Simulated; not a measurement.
**A point defect in LiNbO3: N on an O site**

What does a N on an O site cost in LiNbO3, and how do its neighbours move? It is set in a cell of 40 host atoms, in the charges +1, 0, -1.

Computed with an electronic-structure code (DFT PBE, scalar-relativistic, plane waves, PAW, unless a step's input says otherwise).

### 1 The structure to begin with

Symmetry: R-3, No. 148, trigonal system. The conventional cell has a = 5.285 Å, b = 5.285 Å, c = 14.538 Å, α = 90.00°, β = 90.00°, γ = 120.00°. Around Li (site symmetry 3) lie 6 O at 2.14 to 2.35 Å. Nb (site symmetry 3) is surrounded by 6 O at 1.92 to 2.17 Å. O (site symmetry 1) is surrounded by 2 Nb at 1.92 to 2.17 Å and 2 Li at 2.14 to 2.35 Å.

Coordinates:

```cif
data_structure
_symmetry_space_group_name_H-M 'R-3:H'
_symmetry_Int_Tables_number 148
_cell_length_a 5.2848
_cell_length_b 5.2848
_cell_length_c 14.5379
_cell_angle_alpha 90.000
_cell_angle_beta 90.000
_cell_angle_gamma 120.000
_cell_volume 351.64
loop_
_atom_site_label
_atom_site_type_symbol
_atom_site_symmetry_multiplicity
_atom_site_Wyckoff_symbol
_atom_site_fract_x
_atom_site_fract_y
_atom_site_fract_z
_atom_site_occupancy
Li1 Li 6 c 0.33333 0.66667 0.30448 1
Nb1 Nb 6 c 0.66667 0.33333 0.18894 1
O1 O 18 f 0.95664 0.30529 0.08920 1
```

Source of the structure: the Materials Project (structure only).

### 2 A first look at the start

The input, input.yaml:

```yaml
crystal:
  lattice:
    - [2.6424238481, 1.52560412, 4.8459605984]
    - [-2.6424238481, 1.52560412, 4.8459605984]
    - [0.0, -3.05120824, 4.8459605984]
  atoms:
    - { symbol: Li, position: [0.63781, 0.63781, 0.63781] }
    - { symbol: Li, position: [0.36219, 0.36219, 0.36219] }
    - { symbol: Nb, position: [0.855609, 0.855609, 0.855609] }
    - { symbol: Nb, position: [0.144391, 0.144391, 0.144391] }
    - { symbol: O, position: [0.045837, 0.437851, 0.783916] }
    - { symbol: O, position: [0.783916, 0.045837, 0.437851] }
    - { symbol: O, position: [0.437851, 0.783916, 0.045837] }
    - { symbol: O, position: [0.954163, 0.562149, 0.216084] }
    - { symbol: O, position: [0.216084, 0.954163, 0.562149] }
    - { symbol: O, position: [0.562149, 0.216084, 0.954163] }
basis:
  ecutwfc: 420
kpoints:
  mp_grid: { grid: [6, 6, 6] }
hamiltonian:
  xc: pbe
scf:
  occupations: { method: gaussian, width: 0.1 }
output:
  forces: true
  stress: true
  eigenvalues: true
```

On the command line:

```console
dft run input.yaml --threads 4 --pin off --max-ram 10240MiB --backend cpu --events-out ev --progress --plain --runs-dir out
```

Standard output:

```text
Warning: RAYON_NUM_THREADS=4 ignored (pool sized by the plan → 4); use --threads N
Engine: dft, x86_64-unknown-linux-gnu
Pseudopotentials: kind: paw
Pseudopotential: Li, paw, valence charge 3, recommended cutoff 420 eV (normal), Li.paw
Pseudopotential: Nb, paw, valence charge 13, recommended cutoff 420 eV (normal), Nb.paw
Pseudopotential: O, paw, valence charge 6, recommended cutoff 420 eV (normal), O.paw
Functional definition: PBE
  parameter kappa = 0.804
  parameter beta = 0.06672455060314922
  exchange = pbe_x(kappa = kappa, mu = beta*pi^2/3)
  correlation = pbe_c(beta = beta)
Crystal: 10 atoms, lattice volume = 117.213 Å³
Basis set: ecut = 420 eV, 2285 PW (Γ), exchange–correlation on 80×80×80 points (8 copies of the dense FFT grid, shifted against one another)
Bands: 44, of which v1, the nominal top of the filled ones, is band 34 counted from 1 (33 counted from 0)
Symmetry: 6 space group operations
Space group: R-3 (ITA 148), of the structure as read, at distance tolerance 4.9e-5 Å
k-points: 40 of 216
Non-local potential: Li, projectors of the file, l = 0: 3, l = 1: 2, l = 2: 1
Non-local potential: Nb, projectors of the file, l = 0: 3, l = 1: 2, l = 2: 2, l = 3: 1
Non-local potential: O, projectors of the file, l = 0: 2, l = 1: 2, l = 2: 1
PAW form: soft (Blöchl's): semilocal exchange-correlation on the pseudo side does not see the compensation charge
PAW one-centre angular grid: Li, 110 points (default); XC on 64 Gauss nodes
PAW one-centre angular grid: Nb, 590 points (default); XC on 64 Gauss nodes
PAW one-centre angular grid: O, 110 points (default); XC on 64 Gauss nodes
Initial density: superposition of atomic densities (neutral atoms: chi_scale 0, normalization atom), corrected by the library's trained network
Initial wavefunctions: pseudopotential atomic-orbital guess
Functional: x = pbe(κ = 0.804, μ = 0.2195149727645171), c = pbe(β = 0.06672455060314922)
SCF iter   1: F=—  HF=-12929.236047 eV  |F-HF|=—  |Δ(HF+E_count)|=         —  Δρ=3.58e-3  dr2=8.29e-3  ethr=1.77e-3  ⟨swp⟩=6.5  Hψ=6968  notcnv=0
preconditioner: auto → Resta (q_TF=auto, 2.492 Å⁻¹)  ε∞=5.5  [insulator: Δε(μ)=3.790 eV  Ē_g=11.160 eV  σ=0.100 eV  W_gap=1.00  n_scr=26 (ndim 8)  ℏωp=23.8 eV  f_vac=0.025  D(μ)=0.00/eV (n_scr^D=0)  ε∞_Penn≈5.5]
SCF iter   2: F=—  HF=-12929.237155 eV  |F-HF|=—  |Δ(HF+E_count)|=   1.11e-3  Δρ=1.75e-3  dr2=1.86e-3  ethr=1.22e-5  ⟨swp⟩=2.3  Hψ=3047  notcnv=0
SCF iter   3: F=—  HF=-12929.237497 eV  |F-HF|=—  |Δ(HF+E_count)|=   3.42e-4  Δρ=8.94e-4  dr2=4.41e-4  ethr=2.74e-6  ⟨swp⟩=2.1  Hψ=2281  notcnv=0
automatic band count: iteration 3 solves 40 bands in place of 44: the levels show a gap, and the empty bands left out lie too high to hold charge; the band table lists the bands solved (type scf.n_extra_bands for more)
SCF iter   4: F=—  HF=-12929.237727 eV  |F-HF|=—  |Δ(HF+E_count)|=   2.30e-4  Δρ=1.17e-4  dr2=2.04e-5  ethr=6.49e-7  ⟨swp⟩=2.0  Hψ=2343  notcnv=0
SCF iter   5: F=—  HF=-12929.237733 eV  |F-HF|=—  |Δ(HF+E_count)|=   6.47e-6  Δρ=3.88e-5  dr2=1.99e-6  ethr=3.00e-8  ⟨swp⟩=2.0  Hψ=2309  notcnv=0
SCF iter   6: F=—  HF=-12929.237734 eV  |F-HF|=—  |Δ(HF+E_count)|=   8.78e-7  Δρ=1.09e-5  dr2=1.93e-7  ethr=2.93e-9  ⟨swp⟩=2.0  Hψ=2295  notcnv=0
SCF iter   7: F=-12929.237734 eV  HF=-12929.237734 eV  |F-HF|=2.04e-8  |Δ(HF+E_count)|=   1.75e-7  Δρ=2.76e-6  dr2=1.18e-8  ethr=1.47e-10  ⟨swp⟩=4.0  Hψ=5225  notcnv=0
SCF 1 converged in 7 iterations: F = -12929.237734 eV  dr2 = 1.18e-8
SCF converged after 7 iterations
Free energy (F): -12929.237734 eV
Harris-Foulkes:  -12929.237734 eV  (|F-HF|=2.04e-8)
Internal energy: -12929.237734 eV  (E = F + TS)
E sigma→0 (E₀):  -12929.237734 eV
Fermi energy:    7.775797 eV
--- Per-component energies (eV) ---
  E_band       = -605.438897
  E_kinetic    = 1876.570301
  E_local      = -4814.925619  (includes V_loc(G=0)·N_el)
  E_nonlocal   = 449.869812
  E_hartree    = 1675.281325
  E_xc         = -815.604418
  E_vxc        = -1018.403227  (∫ρ·V_xc dr)
  E_paw        = -7132.579272  (= ΣΔE_a)
  E_vpaw       = -449.126294  (= ΣTr[D̂ρ^β])
  E_aug_tail   = 0.014525  (compensation charges beyond the density's cutoff)
  E_ewald      = -4167.864388
  E_smearing   = -0.000000  (= −TS)
  E_closure    = 0.000000  (closes the sum)
  Σ components = -12929.237734   (vs F -12929.237734, Δ=0.00e0)
--- Forces (eV/Å), atoms counted from 1 ---
  atom   1  Li     0.00000000     0.00000000     0.08944666
  atom   2  Li    -0.00000000     0.00000000    -0.08944666
  atom   3  Nb    -0.00000000     0.00000000     0.18515116
  atom   4  Nb     0.00000000     0.00000000    -0.18515116
  atom   5  O      0.14876138    -0.42288711     0.43330726
  atom   6  O      0.29185029     0.34027469     0.43330726
  atom   7  O     -0.44061167     0.08261242     0.43330726
  atom   8  O     -0.14876138     0.42288711    -0.43330726
  atom   9  O     -0.29185029    -0.34027469    -0.43330726
  atom  10  O      0.44061167    -0.08261242    -0.43330726
  max |Σ_I F_I| component: 1.11e-16 eV/Å
--- Stress (GPa, compression-positive) ---
       -5.446323      -0.000000      -0.000000
        0.000000      -5.446323       0.000000
       -0.000000       0.000000      -4.118180
  P = ⅓ Tr σ = -5.0036 GPa (-50.036 kbar)
--- Band table (eV; the first three rows and the last of 40) ---
  k-point 0: bands = ["-48.2554", "-48.1864", "-36.7870", "-36.7800", "-24.6441", "-24.6441", "-24.3941", "-24.2537", "-24.2473", "-24.2473", "-10.7974", "-9.9026", "-9.9026", "-9.4658", "-9.4658", "-9.4568", "1.9715", "2.6917", "2.6917", "2.7449", "2.7449", "3.0761", "3.1659", "3.1659", "4.1010", "4.3091", "4.3091", "4.7083", "5.3877", "5.4258", "5.4258", "5.5666", "5.6748", "5.6748", "10.1122", "10.3511", "10.5003", "10.5003", "10.7367", "10.7367"]
  k-point 1: bands = ["-48.2513", "-48.1905", "-36.7866", "-36.7804", "-24.6541", "-24.6309", "-24.3805", "-24.3016", "-24.2419", "-24.2231", "-10.7132", "-9.9552", "-9.9143", "-9.5513", "-9.4929", "-9.3581", "2.0634", "2.3254", "2.4077", "2.6310", "2.9293", "3.2131", "3.2537", "3.4565", "3.7518", "4.3503", "4.7311", "4.9600", "5.1138", "5.2219", "5.4823", "5.5938", "5.6215", "5.7174", "10.0374", "10.1672", "10.5041", "10.6418", "10.7296", "10.7857"]
  k-point 2: bands = ["-48.2409", "-48.2010", "-36.7856", "-36.7815", "-24.6725", "-24.5975", "-24.3653", "-24.3475", "-24.2412", "-24.2105", "-10.4995", "-10.0691", "-9.9358", "-9.6563", "-9.5359", "-9.2774", "2.0024", "2.1460", "2.3004", "2.5491", "2.6486", "3.2997", "3.5689", "3.7412", "3.8218", "4.2103", "4.6988", "5.0034", "5.1983", "5.3206", "5.4007", "5.5805", "5.6464", "5.7293", "9.8705", "9.8867", "10.4456", "10.5892", "10.8900", "10.9846"]
  k-point 39: bands = ["-48.2552", "-48.1866", "-36.7869", "-36.7801", "-24.6454", "-24.6454", "-24.4023", "-24.2472", "-24.2464", "-24.2464", "-10.6035", "-9.8891", "-9.8891", "-9.6853", "-9.4728", "-9.4728", "2.4380", "2.4380", "2.8045", "2.8166", "2.8969", "2.8969", "3.4119", "3.4119", "4.0468", "4.0695", "4.0695", "4.1362", "5.0772", "5.4894", "5.5604", "5.5604", "5.5987", "5.5987", "10.0387", "10.4979", "10.4979", "10.6023", "10.7708", "10.7708"]
```

Run time: 1.3 s. Hardware: 4 threads of Intel Xeon 6975P-C (Granite Rapids), shared host; peak memory 0.6 GiB.

The probe gives pressure -5.0 GPa, largest force 0.62 eV/Å, gap on this mesh 3.82 eV.

### 3 Relaxing cell and atoms

input.yaml: that of step 2 with these lines changed.

```diff
@@ -23,3 +23,3 @@
 scf:
-  occupations: { method: gaussian, width: 0.1 }
+  occupations: { method: gaussian, width: 0.02 }
 output:
@@ -28 +28,6 @@
   eigenvalues: true
+relax:
+  adjacent_minimum: "off"
+  f_tol: 0.005
+  max_steps: 80
+  cell: { stress_tol: 0.05 }
```

On the command line:

```console
dft run input.yaml --threads 4 --pin off --max-ram 10240MiB --backend cpu --events-out ev --progress --plain --runs-dir out
```

Standard output:

```text
Warning: RAYON_NUM_THREADS=4 ignored (pool sized by the plan → 4); use --threads N
[... 10 set-up lines as earlier in the session ...]
Crystal: 10 atoms, lattice volume = 117.213 Å³
Basis set: ecut = 420 eV, 2285 PW (Γ), exchange–correlation on 80×80×80 points (8 copies of the dense FFT grid, shifted against one another)
Bands: 44, of which v1, the nominal top of the filled ones, is band 34 counted from 1 (33 counted from 0)
[... 2 set-up lines as earlier in the session ...]
k-points: 40 of 216
[... 10 set-up lines as earlier in the session ...]
SCF iter   1: F=—  HF=-12929.234579 eV  |F-HF|=—  |Δ(HF+E_count)|=         —  Δρ=3.55e-3  dr2=8.09e-3  ethr=1.77e-3  ⟨swp⟩=6.6  Hψ=6990  notcnv=0
preconditioner: auto → Resta (q_TF=auto, 2.492 Å⁻¹)  ε∞=5.5  [insulator: Δε(μ)=3.790 eV  Ē_g=11.160 eV  σ=0.020 eV  W_gap=1.00  n_scr=26 (ndim 8)  ℏωp=23.8 eV  f_vac=0.025  D(μ)=0.00/eV (n_scr^D=0)  ε∞_Penn≈5.5]
SCF iter   2: F=—  HF=-12929.237135 eV  |F-HF|=—  |Δ(HF+E_count)|=   2.56e-3  Δρ=1.72e-3  dr2=1.76e-3  ethr=1.19e-5  ⟨swp⟩=2.0  Hψ=3085  notcnv=0  defer=160
SCF iter   3: F=—  HF=-12929.237511 eV  |F-HF|=—  |Δ(HF+E_count)|=   3.76e-4  Δρ=8.82e-4  dr2=4.40e-4  ethr=2.59e-6  ⟨swp⟩=2.1  Hψ=2236  notcnv=0  defer=160
SCF iter   4: F=—  HF=-12929.237726 eV  |F-HF|=—  |Δ(HF+E_count)|=   2.15e-4  Δρ=1.20e-4  dr2=2.13e-5  ethr=6.47e-7  ⟨swp⟩=2.0  Hψ=2343  notcnv=0  defer=160
SCF iter   5: F=—  HF=-12929.237733 eV  |F-HF|=—  |Δ(HF+E_count)|=   7.44e-6  Δρ=4.30e-5  dr2=2.18e-6  ethr=3.14e-8  ⟨swp⟩=2.0  Hψ=2307  notcnv=0  defer=160
SCF iter   6: F=—  HF=-12929.237734 eV  |F-HF|=—  |Δ(HF+E_count)|=   8.73e-7  Δρ=1.12e-5  dr2=1.94e-7  ethr=3.20e-9  ⟨swp⟩=2.0  Hψ=2308  notcnv=0  defer=160
SCF iter   7: F=-12929.237734 eV  HF=-12929.237734 eV  |F-HF|=2.22e-8  |Δ(HF+E_count)|=   1.91e-7  Δρ=2.78e-6  dr2=1.24e-8  ethr=1.47e-10  ⟨swp⟩=8.3  Hψ=6527  notcnv=0
SCF 1 converged in 7 iterations: F = -12929.237734 eV  dr2 = 1.24e-8
relax step   1: F+E_penalty+E_count = -12929.23773434 eV  Δ(F+E_penalty+E_count) = +0.000e0 eV  max|allowed force component| = 4.406e-1 eV/Å  Δτ_max = 0.0000 Å  P = -5.004 GPa  Ω = 117.213 Å³  (7 SCF iters, dr2 threshold 1.00e-7 eV, accepted)
[... from here on, the SCF cycles and remarks between the steps are left out, and one step in 2 is shown ...]
relax step   2: F+E_penalty+E_count = -12929.30388794 eV  Δ(F+E_penalty+E_count) = -6.615e-2 eV  max|allowed force component| = 7.183e-2 eV/Å  Δτ_max = 0.0197 Å  P = +0.236 GPa  Ω = 115.053 Å³  energy of the carried Pulay correction = +8.123e-3 eV  (6 SCF iters, dr2 threshold 1.00e-6 eV, accepted)
relax step   4: F+E_penalty+E_count = -12929.30825136 eV  Δ(F+E_penalty+E_count) = -1.957e-3 eV  max|allowed force component| = 3.693e-2 eV/Å  Δτ_max = 0.0200 Å  P = -0.116 GPa  Ω = 114.983 Å³  energy of the carried Pulay correction = +8.389e-3 eV  (6 SCF iters, dr2 threshold 1.84e-7 eV, accepted)
relax step   6: F+E_penalty+E_count = -12929.30940484 eV  Δ(F+E_penalty+E_count) = +5.768e-4 eV  max|allowed force component| = 2.806e-3 eV/Å  Δτ_max = 0.0022 Å  P = -0.048 GPa  Ω = 115.029 Å³  energy of the carried Pulay correction = +8.216e-3 eV  (5 SCF iters, dr2 threshold 2.38e-8 eV, accepted)
relax step   8: F+E_penalty+E_count = -12929.30228364 eV  Δ(F+E_penalty+E_count) = +7.388e-3 eV  max|allowed force component| = 1.616e-3 eV/Å  Δτ_max = 0.0000 Å  P = -0.126 GPa  Ω = 114.962 Å³  stress off target by 1.29e-1 GPa  SCF on the basis re-selected at this cell (its energy is not comparable with the rows above)  (6 SCF iters)
relax step  10: F+E_penalty+E_count = -12929.30303250 eV  Δ(F+E_penalty+E_count) = +4.235e-5 eV  max|allowed force component| = 9.431e-4 eV/Å  Δτ_max = 0.0005 Å  P = -0.003 GPa  Ω = 114.781 Å³  energy of the carried Pulay correction = +6.805e-4 eV  (5 SCF iters, dr2 threshold 9.01e-9 eV, accepted)
relax step  11: F+E_penalty+E_count = -12929.30237116 eV  Δ(F+E_penalty+E_count) = +6.613e-4 eV  max|allowed force component| = 9.213e-4 eV/Å  Δτ_max = 0.0000 Å  P = -0.009 GPa  Ω = 114.781 Å³  stress off target by 9.45e-3 GPa  SCF on the basis re-selected at this cell (its energy is not comparable with the rows above)  (4 SCF iters)
[... 1 line left out ...]
SCF converged after 4 iterations
Free energy (F): -12929.302371 eV
Harris-Foulkes:  -12929.302371 eV  (|F-HF|=5.09e-11)
Internal energy: -12929.302371 eV  (E = F + TS)
E sigma→0 (E₀):  -12929.302371 eV
Fermi energy:    8.093741 eV
--- Per-component energies (eV) ---
  E_band       = -589.637438
  E_kinetic    = 1883.058888
  E_local      = -4810.698371  (includes V_loc(G=0)·N_el)
  E_nonlocal   = 450.411820
  E_hartree    = 1679.214948
  E_xc         = -817.243462
  E_vxc        = -1020.615553  (∫ρ·V_xc dr)
  E_paw        = -7133.432100  (= ΣΔE_a)
  E_vpaw       = -450.238627  (= ΣTr[D̂ρ^β])
  E_aug_tail   = 0.014689  (compensation charges beyond the density's cutoff)
  E_ewald      = -4180.628783
  E_smearing   = -0.000000  (= −TS)
  E_closure    = -0.000000  (closes the sum)
  Σ components = -12929.302371   (vs F -12929.302371, Δ=0.00e0)
--- Forces (eV/Å), atoms counted from 1 ---
  atom   1  Li     0.00000000     0.00000000    -0.00004251
  atom   2  Li    -0.00000000    -0.00000000     0.00004251
  atom   3  Nb    -0.00000000    -0.00000000    -0.00092125
  atom   4  Nb     0.00000000     0.00000000     0.00092125
  atom   5  O     -0.00024936    -0.00039486     0.00055925
  atom   6  O      0.00046664    -0.00001852     0.00055925
  atom   7  O     -0.00021728     0.00041338     0.00055925
  atom   8  O      0.00024936     0.00039486    -0.00055925
  atom   9  O     -0.00046664     0.00001852    -0.00055925
  atom  10  O      0.00021728    -0.00041338    -0.00055925
  max |Σ_I F_I| component: 6.94e-18 eV/Å
--- Stress (GPa, compression-positive) ---
       -0.008828      -0.000000      -0.000000
        0.000000      -0.008828       0.000000
       -0.000000      -0.000000      -0.009446
  P = ⅓ Tr σ = -0.0090 GPa (-0.090 kbar)
--- Band table (eV; the first three rows and the last of 40) ---
[... 4 lines left out ...]
--- Relaxed structure (9 steps of the walk, 9 accepted, 2 SCFs on fresh bases) ---
  F+E_penalty+E_count = -12929.30237116 eV   max|allowed force component| = 9.213e-4 eV/Å   (the final SCF, on the basis selected at the relaxed cell)
  cell:  # Å, volume = 114.7809 Å³
    - [2.622702422073171, 1.5142179493882286, 4.817048271734893]
    - [-2.622702422073171, 1.5142179493882286, 4.817048271734893]
    - [-4.714695502060293e-19, -3.0284358987764577, 4.817048271734893]
  atoms:
    - { symbol: Li, position: [0.6428904833075249, 0.6428904833075249, 0.6428904833075247] }
    - { symbol: Li, position: [0.35710951669247537, 0.35710951669247537, 0.3571095166924753] }
    - { symbol: Nb, position: [0.8557844099425996, 0.8557844099425996, 0.8557844099425995] }
    - { symbol: Nb, position: [0.1442155900574005, 0.1442155900574005, 0.14421559005740048] }
    - { symbol: O, position: [0.044076771233024115, 0.4374448816112384, 0.7867164488797744] }
    - { symbol: O, position: [0.7867164488797743, 0.044076771233024226, 0.43744488161123835] }
    - { symbol: O, position: [0.4374448816112384, 0.7867164488797744, 0.04407677123302406] }
    - { symbol: O, position: [0.9559232287669761, 0.5625551183887618, 0.21328355112022562] }
    - { symbol: O, position: [0.21328355112022568, 0.955923228766976, 0.5625551183887618] }
    - { symbol: O, position: [0.5625551183887618, 0.21328355112022568, 0.955923228766976] }
```

Run time: 15 s. Hardware: 4 threads of Intel Xeon 6975P-C (Granite Rapids), shared host; peak memory 0.64 GiB.

Step by step:

```csv
step,energy from step 1 (eV/cell),largest force component (eV/Å),pressure (GPa),volume (Å³)
1,0.0000,0.4406,-5.00,117.21
2,-0.0662,0.0718,0.24,115.05
3,-0.0686,0.0543,0.07,114.92
4,-0.0705,0.0369,-0.12,114.98
5,-0.0722,0.0195,0.01,114.85
6,-0.0717,0.0028,-0.05,115.03
7,-0.0719,0.0019,0.00,114.96
8,-0.0645,0.0016,-0.13,114.96
9,-0.0653,0.0070,0.06,114.77
10,-0.0653,0.0009,0.00,114.78
11,-0.0646,0.0009,-0.01,114.78
```

Step 1 is the start. Steps 8, 11 each repeat the geometry before them on a plane-wave basis chosen anew, so the energy can jump there without any move.

Lengths and angles in the start's conventional setting:

|  | before | after | change |
| --- | --- | --- | --- |
| a (Å) | 5.285 | 5.245 | -0.7 % |
| b (Å) | 5.285 | 5.245 | -0.7 % |
| c (Å) | 14.538 | 14.451 | -0.6 % |
| volume (Å³/atom) | 11.72 | 11.48 | -2.1 % |
| shortest distance (Å) | 1.915 | 1.893 | -1.2 % |
| space group (0.01 Å) | R-3 | R-3 | same |

Forces and stress were held to the start's 6 operations: a distortion of lower symmetry was not tested.

### 4 Seeking the band edges of the host

The input, input.yaml:

```yaml
crystal:
  lattice:
    - [2.6227024221, 1.5142179494, 4.8170482717]
    - [-2.6227024221, 1.5142179494, 4.8170482717]
    - [0.0, -3.0284358988, 4.8170482717]
  atoms:
    - { symbol: Li, position: [0.6428904833, 0.6428904833, 0.6428904833] }
    - { symbol: Li, position: [0.3571095167, 0.3571095167, 0.3571095167] }
    - { symbol: Nb, position: [0.8557844099, 0.8557844099, 0.8557844099] }
    - { symbol: Nb, position: [0.1442155901, 0.1442155901, 0.1442155901] }
    - { symbol: O, position: [0.0440767712, 0.4374448816, 0.7867164489] }
    - { symbol: O, position: [0.7867164489, 0.0440767712, 0.4374448816] }
    - { symbol: O, position: [0.4374448816, 0.7867164489, 0.0440767712] }
    - { symbol: O, position: [0.9559232288, 0.5625551184, 0.2132835511] }
    - { symbol: O, position: [0.2132835511, 0.9559232288, 0.5625551184] }
    - { symbol: O, position: [0.5625551184, 0.2132835511, 0.9559232288] }
basis:
  ecutwfc: 420
  xc_grid: 2
kpoints:
  mp_grid: { grid: [6, 6, 6] }
  band_path: { path: [VBM, CBM], npoints: 2 }
hamiltonian:
  xc: pbe
scf:
  occupations: { method: gaussian, width: 0.01 }
output:
  forces: true
  stress: true
  eigenvalues: true
```

On the command line:

```console
dft run input.yaml --threads 4 --pin off --max-ram 10240MiB --backend cpu --events-out ev --progress --plain --runs-dir out
```

Standard output, shortened:

```text
[...]
SCF converged after 7 iterations
Free energy (F): -12929.302371 eV
[...]
E sigma→0 (E₀):  -12929.302371 eV
Fermi energy:    8.093732 eV
[...]
--- Forces (eV/Å), atoms counted from 1 ---
  atom   1  Li    -0.00000000     0.00000000    -0.00001039
  atom   2  Li     0.00000000    -0.00000000     0.00001039
  atom   3  Nb     0.00000000    -0.00000000    -0.00091212
  atom   4  Nb    -0.00000000     0.00000000     0.00091212
  atom   5  O     -0.00025434    -0.00040568     0.00055614
  atom   6  O      0.00047850    -0.00001743     0.00055614
  atom   7  O     -0.00022416     0.00042311     0.00055614
  atom   8  O      0.00025434     0.00040568    -0.00055614
[...]
--- Stress (GPa, compression-positive) ---
       -0.008808      -0.000000       0.000000
        0.000000      -0.008808       0.000000
        0.000000      -0.000000      -0.009367
  P = ⅓ Tr σ = -0.0090 GPa (-0.090 kbar)
--- Band table (eV; the first three rows and the last of 40) ---
[...]
```

Wall time 6.4 s (4 threads of Intel Xeon 6975P-C (Granite Rapids), shared host); peak memory 0.61 GiB.

bands.tsv puts the valence top at k = (0.266, 0.312, -0.214) and the conduction bottom at (0.255, 0.250, -0.229) (fractions of the reciprocal vectors), 3.955 eV apart.

(Continued in part 2 of 3.)
